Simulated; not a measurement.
# GeH3 (quartet): one geometry, many settings

What do other methods and options give for GeH3 (quartet) at this geometry, and how long do they take?

Program: an electronic-structure code, Gaussian basis. Level of theory: the settings change from run to run. These are calculated values, not measurements.

19 further runs of the same task are left out: 11 that didn't finish, 8 set aside as unsound or not needed.

## Step 1: The geometry

The geometry is a PBE0/def2-TZVP stationary point (not a proven minimum) of the parent state, kept for this charge and spin. No spin-orbit coupling is included. The filled d shell of Ge may be among the frozen orbitals whatever the setting's name suggests; the logs give the count.

4 atoms, charge 0, spin multiplicity 4.

Atoms are counted from 1 here; the program's logs count them from 0.

Bond lengths: Ge1–H2 1.539 Å, Ge1–H3 1.539 Å, Ge1–H4 1.539 Å. Angles: H2–Ge1–H3 111.2°, H2–Ge1–H4 111.2°, H3–Ge1–H4 111.2°.

## Step 2: CASSCF(7,7)/6-31G*

Input file in.yaml:

```yaml
crystal:
  periodic: [false, false, false]
  atoms:
    - {symbol: Ge, position_ang: [0.000034, -0.000003, -0.018730]}
    - {symbol: H, position_ang: [1.465006, 0.016889, 0.452573]}
    - {symbol: H, position_ang: [-0.748285, 1.261093, 0.448403]}
    - {symbol: H, position_ang: [-0.719150, -1.277779, 0.448837]}
basis:
  gaussian: {orbitals: "6-31G*"}
magnetization: {spin_polarized: false, initial_magnetization: 3}
correlation: {active_space: {window: {electrons: 7, orbitals: 7}}}
```

The run is started by

```console
$ dft run in.yaml --threads 1 --pin off --events-out ev --progress --plain --max-ram 2393MiB
```

Standard output:

```text
Functional definition: HF
  name "HF"
  cite "Fock, Z. Phys. 61, 126 (1930) doi:10.1007/BF01340294"
  parent pbe
  exchange = exact_x
  correlation = 0
406 factors; integrals over basis functions are off by at most 3.6e-4 eV
mean field evaluation 1: about -56501.6197 eV, gradient 8.6e0 eV
mean field evaluation 2: about -56501.6422 eV, gradient 8.6e0 eV
mean field evaluation 4: about -56502.8424 eV, gradient 2.6e0 eV
mean field evaluation 8: about -56503.3215 eV, gradient 5.6e-1 eV
mean field evaluation 16: about -56503.3430 eV, gradient 1.7e-6 eV
mean field evaluation 32: about -56502.3632 eV, gradient 1.8e0 eV
mean field evaluation 64: about -56503.3430 eV, gradient 2.4e-6 eV
mean field evaluation 96: about -56503.2974 eV, gradient 1.2e0 eV
mean field evaluation 128: about -56502.3392 eV, gradient 1.1e0 eV
mean field -56503.34296174 eV, -2076.4595545025 hartree, gradient 2.7e-6 eV, S^2 3.750000; 13 other end points of the search recorded, 0 dependent functions left out
reference -56503.34296174 eV, -2076.4595545025 hartree; 19, 16 occupied and 22, 25 virtual orbitals, 406 factors
state -56504.34098703 eV, -2076.4962312554 hartree
Total energy: -56504.34098703 eV, -2076.4962312554 hartree
```

It took 4.4 s on 1 thread of Arm Neoverse V2, shared host.

From the report: 441 determinants; active occupations 1.98, 1.95, 1.01, 1.00, 1.00, 0.04, 0.03.

## Step 3: CCSDT/STO-3G

in.yaml: that of step 2 with these lines changed.

```diff
@@ -8,4 +8,6 @@
 basis:
-  gaussian: {orbitals: "6-31G*"}
-magnetization: {spin_polarized: false, initial_magnetization: 3}
-correlation: {active_space: {window: {electrons: 7, orbitals: 7}}}
+  gaussian: {orbitals: STO-3G, fitting: {mean_field: def2-universal-jkfit}}
+magnetization: {spin_polarized: true, initial_magnetization: 3}
+hamiltonian: {xc: {name: PBE0}}
+correlation: {method: ccsdt, electrons: all}
+output: {forces: true}
```

Launched as before.

Standard output, shortened:

```text
Functional definition: PBE0
  name "PBE0"
  cite "Adamo & Barone, J. Chem. Phys. 110, 6158 (1999) doi:10.1063/1.478522"
  cite "Perdew, Burke & Ernzerhof, Phys. Rev. Lett. 77, 3865 (1996) doi:10.1103/PhysRevLett.77.3865"
  parent pbe
[...]
320 factors; integrals over basis functions are off by at most 1.6e-2 eV
[...]
mean field -55896.27473604 eV, -2054.1502086936 hartree, gradient 1.6e-6 eV, S^2 3.751169; 9 other end points of the search recorded, 0 dependent functions left out
reference -55864.09790118 eV, -2052.9677318228 hartree; 19, 16 occupied and 2, 5 virtual orbitals, 320 factors
second order -1.07366024 eV of doubles, -0.56803983 eV of singles
cycle   1  -1.91468737 eV  change   -3.5e-1 eV  update   8.8e-2
[...]
cycle  40  -2.49064422 eV  change    3.5e-7 eV  update   2.8e-7
WARN: these amplitudes may be one of several solutions (largest doubles amplitude 0.41, level shift 0.88 eV)
[...]
WARN: the results are in doubt because the forces break the atoms' symmetry
Total energy: -55866.58854540 eV, -2053.0592613096 hartree
Atom 0 at     0.000034    -0.000003    -0.018730 Å, force     3.869555    -6.526732    -0.320794 eV/Å
Atom 1 at     1.465006     0.016889     0.452573 Å, force     1.781828    -0.721784    -0.695724 eV/Å
Atom 2 at    -0.748285     1.261093     0.448403 Å, force    -5.430960     9.157369     1.715585 eV/Å
Atom 3 at    -0.719150    -1.277779     0.448837 Å, force    -0.220424    -1.908853    -0.699067 eV/Å
Dipole moment:    -0.001969     0.003787    -0.160668 e Å
In doubt: the forces break the atoms' symmetry
```

It took 14 s on 1 thread of Arm Neoverse V2, shared host.

From the report: ⟨S²⟩ of the determinant 3.751 (pure quartet: 3.75); correlation -2.4906 eV; T1 0.047; largest double amplitude 0.41. The orbitals are Kohn-Sham ones, so correlation energy and T1 don't compare with those on Hartree-Fock orbitals. The program marks this result as in doubt; its last lines say why.

## Step 4: MP2 on ROHF/6-31G

Input file in.yaml:

```yaml
crystal:
  periodic: [false, false, false]
  atoms:
    - {symbol: Ge, position_ang: [0.000034, -0.000003, -0.018730]}
    - {symbol: H, position_ang: [1.465006, 0.016889, 0.452573]}
    - {symbol: H, position_ang: [-0.748285, 1.261093, 0.448403]}
    - {symbol: H, position_ang: [-0.719150, -1.277779, 0.448837]}
basis:
  gaussian: {orbitals: 6-31G, point_charges: [{charge: 1.00, position_ang: [4.466, 0.748, -0.793]}]}
magnetization: {spin_polarized: false, initial_magnetization: 3}
correlation: {method: mp2, electrons: outside_noble_gas}
scf: {lower_state_search: light}
output: {forces: true}
```

Same command.

Standard output, shortened:

```text
Functional definition: HF
  name "HF"
  cite "Fock, Z. Phys. 61, 126 (1930) doi:10.1007/BF01340294"
  parent pbe
[...]
346 factors; integrals over basis functions are off by at most 5.1e-4 eV
[...]
a density is far from that of the atoms, so the factors are made again for it
372 factors; integrals over basis functions are off by at most 3.3e-4 eV
[...]
mean field -56502.02664177 eV, -2076.4111806358 hartree, gradient 7.9e-6 eV, S^2 3.750000; 8 other end points of the search recorded, 0 dependent functions left out
[...]
14 core orbitals not correlated: weight in the atoms' cores, before any rotation towards them, 0.997 or more for the frozen orbitals, at most 0.001 for the correlated occupied ones
reference -56502.02664177 eV, -2076.4111806358 hartree; 5, 2 occupied and 16, 19 virtual orbitals, 372 factors
second order -1.12056281 eV of doubles, -0.02047512 eV of singles
[...]
Total energy: -56503.16767970 eV, -2076.4531130063 hartree
Atom 0 at     0.000034    -0.000003    -0.018730 Å, force     5.170944     8.130714    -3.425668 eV/Å
Atom 1 at     1.465006     0.016889     0.452573 Å, force     0.683872    -0.231192     0.117685 eV/Å
Atom 2 at    -0.748285     1.261093     0.448403 Å, force    -0.593378     0.040350     0.136961 eV/Å
Atom 3 at    -0.719150    -1.277779     0.448837 Å, force    -5.062303    -7.986435     3.162734 eV/Å
Dipole moment:    -0.464230    -0.394795     0.224035 e Å
```

Wall time 1.8 s (1 thread of Arm Neoverse V2, shared host).

## Step 5: CCSDT on ROHF/def2-mTZVP

Input file in.yaml:

```yaml
crystal:
  periodic: [false, false, false]
  atoms:
    - {symbol: Ge, position_ang: [0.000034, -0.000003, -0.018730]}
    - {symbol: H, position_ang: [1.465006, 0.016889, 0.452573]}
    - {symbol: H, position_ang: [-0.748285, 1.261093, 0.448403]}
    - {symbol: H, position_ang: [-0.719150, -1.277779, 0.448837]}
basis:
  gaussian: {orbitals: def2-mTZVP}
magnetization: {spin_polarized: false, initial_magnetization: 3}
correlation: {method: ccsdt, electrons: outside_noble_gas}
scf: {omitted_lower_state_checks: [cluster_reference]}
```

Same command.

Standard output, shortened:

```text
Functional definition: HF
  name "HF"
  cite "Fock, Z. Phys. 61, 126 (1930) doi:10.1007/BF01340294"
  parent pbe
[...]
716 factors; integrals over basis functions are off by at most 2.2e-7 eV
[...]
a density is far from that of the atoms, so the factors are made again for it
733 factors; integrals over basis functions are off by at most 1.9e-7 eV
[...]
mean field -56511.55207139 eV, -2076.7612337177 hartree, gradient 2.8e-6 eV, S^2 3.750000; 17 other end points of the search recorded, 0 dependent functions left out
14 core orbitals not correlated: weight in the atoms' cores, before any rotation towards them, 0.999 or more for the frozen orbitals, at most 0.001 for the correlated occupied ones
reference -56511.55207139 eV, -2076.7612337177 hartree; 5, 2 occupied and 26, 29 virtual orbitals, 733 factors
second order -1.86900321 eV of doubles, -0.03991342 eV of singles
cycle   1  -2.29522050 eV  change   -3.9e-1 eV  update   6.6e-2
[...]
cycle  24  -2.69829237 eV  change   -3.5e-7 eV  update   4.3e-7
Total energy: -56514.25036376 eV, -2076.8603941334 hartree
Checks for a lower state left out: cluster_reference
```

It took 9 s on 1 thread of Arm Neoverse V2, shared host.

From the report: correlation -2.6983 eV; T1 0.074; largest double amplitude 0.34.

## Step 6: NEVPT2(7,7)/6-31G

in.yaml: that of step 5 with these lines changed.

```diff
@@ -8,5 +8,4 @@
 basis:
-  gaussian: {orbitals: def2-mTZVP}
+  gaussian: {orbitals: 6-31G}
 magnetization: {spin_polarized: false, initial_magnetization: 3}
-correlation: {method: ccsdt, electrons: outside_noble_gas}
-scf: {omitted_lower_state_checks: [cluster_reference]}
+correlation: {method: sc_nevpt2, electrons: all, active_space: {window: {electrons: 7, orbitals: 7}}}
```

The command is unchanged.

Standard output, shortened:

```text
Functional definition: HF
  name "HF"
  cite "Fock, Z. Phys. 61, 126 (1930) doi:10.1007/BF01340294"
  parent pbe
[...]
346 factors; integrals over basis functions are off by at most 5.1e-4 eV
[...]
a density is far from that of the atoms, so the factors are made again for it
371 factors; integrals over basis functions are off by at most 3.8e-4 eV
[...]
mean field -56501.73320598 eV, -2076.4003970696 hartree, gradient 3.0e-6 eV, S^2 3.750000; 15 other end points of the search recorded, 0 dependent functions left out
reference -56501.73314942 eV, -2076.4003949908 hartree; 19, 16 occupied and 16, 19 virtual orbitals, 371 factors
state -56502.78147874 eV, -2076.4389203828 hartree
state -56502.78147874 eV, -2076.4389203828 hartree; corrected -56508.92776280 eV, -2076.6647921559 hartree
state -56502.78142397 eV, -2076.4389183700 hartree
state -56502.78142397 eV, -2076.4389183700 hartree; corrected -56508.92771053 eV, -2076.6647902351 hartree
state -56502.78147874 eV, -2076.4389203828 hartree; corrected -56508.92776280 eV, -2076.6647921559 hartree
the orbitals are reached from a further start. From the first start the search ends at -56502.78140668 eV, -2076.4389177346 hartree
Total energy: -56508.92776280 eV, -2076.6647921559 hartree
```

Wall time 6 s (1 thread of Arm Neoverse V2, shared host).

From the report: 441 determinants; active occupations 1.98, 1.95, 1.01, 1.00, 1.00, 0.04, 0.03.

## Step 7: BCCD(T)/6-31G*

Input file in.yaml:

```yaml
crystal:
  periodic: [false, false, false]
  atoms:
    - {symbol: Ge, position_ang: [0.000034, -0.000003, -0.018730]}
    - {symbol: H, position_ang: [1.465006, 0.016889, 0.452573]}
    - {symbol: H, position_ang: [-0.748285, 1.261093, 0.448403]}
    - {symbol: H, position_ang: [-0.719150, -1.277779, 0.448837]}
basis:
  gaussian: {orbitals: "6-31G*", fitting: {mean_field: def2-universal-jkfit}}
magnetization: {spin_polarized: true, initial_magnetization: 3}
hamiltonian: {xc: {name: B3LYP}}
correlation: {method: bccd_t, electrons: valence, diis_vectors: 2}
output: {forces: true}
```

The command is unchanged.

Standard output, shortened:

```text
Functional definition: B3LYP
  name "B3LYP"
  cite "Stephens, Devlin, Chabalowski & Frisch, J. Phys. Chem. 98, 11623 (1994) doi:10.1021/j100096a001"
  cite "Becke, Phys. Rev. A 38, 3098 (1988) doi:10.1103/PhysRevA.38.3098"
  cite "Lee, Yang & Parr, Phys. Rev. B 37, 785 (1988) doi:10.1103/PhysRevB.37.785"
  cite "Vosko, Wilk & Nusair, Can. J. Phys. 58, 1200 (1980) doi:10.1139/p80-159"
[...]
320 factors; integrals over basis functions are off by at most 8.2e-2 eV
[...]
mean field -56550.69047840 eV, -2078.1995436465 hartree, gradient 3.2e-6 eV, S^2 3.752936; 13 other end points of the search recorded, 0 dependent functions left out
9 core orbitals not correlated: weight in the atoms' cores, before any rotation towards them, 1.000 or more for the frozen orbitals, at most 0.000 for the correlated occupied ones
reference -56502.73848500 eV, -2076.4373403919 hartree; 10, 7 occupied and 22, 25 virtual orbitals, 320 factors
second order -7.01297419 eV of doubles, -0.37587110 eV of singles
cycle   1  -6.89072869 eV  change    4.9e-1 eV  update   7.6e-2
[...]
cycle   3  -7.25444918 eV  change    6.8e-8 eV  update   1.5e-7
perturbative correction -0.16963881 eV, -0.0062341114 hartree
[...]
WARN: the results are in doubt because the forces break the atoms' symmetry
Total energy: -56510.16257299 eV, -2076.7101705933 hartree
Atom 0 at     0.000034    -0.000003    -0.018730 Å, force     3.842175     6.827032    -2.312943 eV/Å
Atom 1 at     1.465006     0.016889     0.452573 Å, force     1.319835    -0.022938    -0.059358 eV/Å
Atom 2 at    -0.748285     1.261093     0.448403 Å, force    -0.705392     1.115556    -0.063175 eV/Å
Atom 3 at    -0.719150    -1.277779     0.448837 Å, force    -4.456619    -7.919649     2.435475 eV/Å
Dipole moment:    -0.142347    -0.252732     0.144995 e Å
In doubt: the forces break the atoms' symmetry
```

It took 13 s on 1 thread of Arm Neoverse V2, shared host.

From the report: ⟨S²⟩ of the determinant 3.753 (pure quartet: 3.75); correlation -7.4241 eV; largest double amplitude 0.06. The program marks this result as in doubt; its last lines say why.

## Step 8: BCCD on UHF/def2-TZVP

Input file in.yaml:

```yaml
crystal:
  periodic: [false, false, false]
  atoms:
    - {symbol: Ge, position_ang: [0.000034, -0.000003, -0.018730]}
    - {symbol: H, position_ang: [1.465006, 0.016889, 0.452573]}
    - {symbol: H, position_ang: [-0.748285, 1.261093, 0.448403]}
    - {symbol: H, position_ang: [-0.719150, -1.277779, 0.448837]}
basis:
  gaussian: {orbitals: def2-TZVP}
magnetization: {spin_polarized: true, initial_magnetization: 3}
correlation: {method: bccd, electrons: outside_noble_gas}
```

The command is unchanged.

Standard output, shortened:

```text
Functional definition: HF
  name "HF"
  cite "Fock, Z. Phys. 61, 126 (1930) doi:10.1007/BF01340294"
  parent pbe
[...]
475 factors; integrals over basis functions are off by at most 1.0e-3 eV
[...]
mean field -56511.90271166 eV, -2076.7741195101 hartree, gradient 2.3e-6 eV, S^2 3.759197; 26 other end points of the search recorded, 0 dependent functions left out
determinant -56511.90271166 eV, -2076.7741195101 hartree, with singles and doubles -56515.16040378 eV, -2076.8938374872 hartree
determinant -56511.67889436 eV, -2076.7658943761 hartree, with singles and doubles -56515.14791870 eV, -2076.8933786690 hartree
determinant -56511.37029301 eV, -2076.7545534855 hartree, with singles and doubles -56514.72063434 eV, -2076.8776762583 hartree
determinant -56511.06438588 eV, -2076.7433116058 hartree, with singles and doubles -56514.40064915 eV, -2076.8659170198 hartree
[...]
determinant -56508.42632904 eV, -2076.6463648051 hartree, with singles and doubles -56511.50235199 eV, -2076.7594065636 hartree
determinant -56511.90271166 eV, -2076.7741195101 hartree, with singles and doubles -56515.14773310 eV, -2076.8933718484 hartree
determinant -56511.67889436 eV, -2076.7658943761 hartree, with singles and doubles -56515.11001754 eV, -2076.8919858271 hartree
determinant -56511.37029301 eV, -2076.7545534855 hartree, with singles and doubles -56514.69445325 eV, -2076.8767141213 hartree
14 core orbitals not correlated: weight in the atoms' cores, before any rotation towards them, 0.999 or more for the frozen orbitals, at most 0.001 for the correlated occupied ones
reference -56511.90271166 eV, -2076.7741195101 hartree; 5, 2 occupied and 47, 50 virtual orbitals, 475 factors
second order -2.55829055 eV of doubles, -0.00000000 eV of singles
cycle   1  -3.24235725 eV  change    2.7e-3 eV  update   9.7e-3
[...]
cycle  13  -3.23847510 eV  change    3.4e-6 eV  update   5.4e-6
Total energy: -56515.14118676 eV, -2076.8931312748 hartree
```

Run time: 15 s. Hardware: 1 thread of Arm Neoverse V2, shared host.

From the report: ⟨S²⟩ of the determinant 3.759 (pure quartet: 3.75); correlation -3.2385 eV; largest double amplitude 0.08.

## Step 9: MP2 on ROHF/def2-mTZVP

in.yaml: that of step 8 with these lines changed.

```diff
@@ -8,4 +8,4 @@
 basis:
-  gaussian: {orbitals: def2-TZVP}
-magnetization: {spin_polarized: true, initial_magnetization: 3}
-correlation: {method: bccd, electrons: outside_noble_gas}
+  gaussian: {orbitals: def2-mTZVP}
+magnetization: {spin_polarized: false, initial_magnetization: 3}
+correlation: {method: mp2, electrons: all}
```

The command is unchanged.

Standard output, shortened:

```text
Functional definition: HF
  name "HF"
  cite "Fock, Z. Phys. 61, 126 (1930) doi:10.1007/BF01340294"
  parent pbe
[...]
449 factors; integrals over basis functions are off by at most 5.7e-4 eV
[...]
mean field -56511.55196043 eV, -2076.7612296400 hartree, gradient 2.7e-6 eV, S^2 3.750000; 17 other end points of the search recorded, 0 dependent functions left out
[...]
reference -56511.55196043 eV, -2076.7612296400 hartree; 19, 16 occupied and 26, 29 virtual orbitals, 449 factors
second order -9.03114360 eV of doubles, -0.05116999 eV of singles
Total energy: -56520.63427402 eV, -2077.0949985085 hartree
```

Wall time 3.1 s (1 thread of Arm Neoverse V2, shared host).

## Step 10: CCSDT/6-31G

in.yaml: that of step 9 with these lines changed.

```diff
@@ -8,4 +8,7 @@
 basis:
-  gaussian: {orbitals: def2-mTZVP}
+  gaussian: {orbitals: 6-31G}
 magnetization: {spin_polarized: false, initial_magnetization: 3}
-correlation: {method: mp2, electrons: all}
+hamiltonian: {xc: {name: r2SCAN}}
+correlation: {method: ccsdt, electrons: outside_noble_gas, diis_vectors: 1}
+scf: {lower_state_search: off}
+output: {forces: true}
```

Same command.

Standard output, shortened:

```text
Functional definition: r2SCAN
  name "r2SCAN"
  cite "Furness, Kaplan, Ning, Perdew & Sun, J. Phys. Chem. Lett. 11, 8208 (2020) doi:10.1021/acs.jpclett.0c02405"
  cite "Furness, Kaplan, Ning, Perdew & Sun, J. Phys. Chem. Lett. 11, 9248 (2020) doi:10.1021/acs.jpclett.0c03077"
  parent r2scan
[...]
604 factors; integrals over basis functions are off by at most 4.2e-8 eV
[...]
mean field -56546.52091564 eV, -2078.0463150412 hartree, gradient 9.8e-7 eV, S^2 3.750000; 0 other end points of the search recorded, 0 dependent functions left out
14 core orbitals not correlated: weight in the atoms' cores, before any rotation towards them, 0.997 or more for the frozen orbitals, at most 0.001 for the correlated occupied ones
reference -56501.35384430 eV, -2076.3864557847 hartree; 5, 2 occupied and 16, 19 virtual orbitals, 604 factors
second order -1.27051215 eV of doubles, -0.18689938 eV of singles
cycle   1  -1.77296432 eV  change   -3.2e-1 eV  update   5.7e-2
[...]
cycle   7  -2.02510608 eV  change   -2.9e-7 eV  update   1.9e-7
[...]
WARN: the results are in doubt because the forces break the atoms' symmetry
Total energy: -56503.37895038 eV, -2076.4608770606 hartree
Atom 0 at     0.000034    -0.000003    -0.018730 Å, force     2.379873     4.224121    -2.484154 eV/Å
Atom 1 at     1.465006     0.016889     0.452573 Å, force     2.257048     0.483887     0.316663 eV/Å
Atom 2 at    -0.748285     1.261093     0.448403 Å, force    -0.760895     2.181090     0.311170 eV/Å
Atom 3 at    -0.719150    -1.277779     0.448837 Å, force    -3.876026    -6.889098     1.856321 eV/Å
Dipole moment:    -0.074411    -0.131997     0.106000 e Å
In doubt: the forces break the atoms' symmetry
Checks for a lower state left out: starts, cluster_reference, orbital_swaps, neighbouring_geometries, increment
```

Run time: 14 s. Hardware: 1 thread of Arm Neoverse V2, shared host.

From the report: correlation -2.0251 eV; T1 0.052; largest double amplitude 0.40. The orbitals are Kohn-Sham ones, so correlation energy and T1 don't compare with those on Hartree-Fock orbitals. Mind the lines of doubt at the end of the log.

## Step 11: The runs in one table

Where basis and cores are those of an earlier FCI/6-31G run (-56503.4709 eV), and the state is the same kind, the miss against it is given. † marks a result that the program doubts.

```tsv
level	correlated	functions	energy (eV)	from FCI (meV)	time
CASSCF(7,7)/6-31G*		41	-56504.3410		4.4 s
CCSDT/STO-3G (on PBE0 orbitals) †	all	21	-55866.5885		14 s
MP2 on ROHF/6-31G (beside a point charge)	outside noble gas	35	-56503.1677		1.8 s
CCSDT on ROHF/def2-mTZVP	outside noble gas	45	-56514.2504		9 s
NEVPT2(7,7)/6-31G	all	35	-56508.9278		6 s
BCCD(T)/6-31G* (on B3LYP orbitals) †	valence	41	-56510.1626		13 s
BCCD on UHF/def2-TZVP	outside noble gas	66	-56515.1412		15 s
MP2 on ROHF/def2-mTZVP	all	45	-56520.6343		3.1 s
CCSDT/6-31G (on r2SCAN orbitals) †	outside noble gas	35	-56503.3790	91.9	14 s
```

## Step 12: Summary of results

| quantity | value |
| --- | --- |
| runs | 9 |
| quickest | MP2 on ROHF/6-31G (beside a point charge), 1.8 s |
| slowest | BCCD on UHF/def2-TZVP, 15 s |

What this shows: Total energies in different bases, with other cores or another treatment of relativity can't be set against each other. BCCD on UHF/def2-TZVP took 8 times as long as MP2 on ROHF/6-31G (beside a point charge); the jobs differ in more than the method. Cores frozen from Kohn-Sham orbitals shift the total energy.
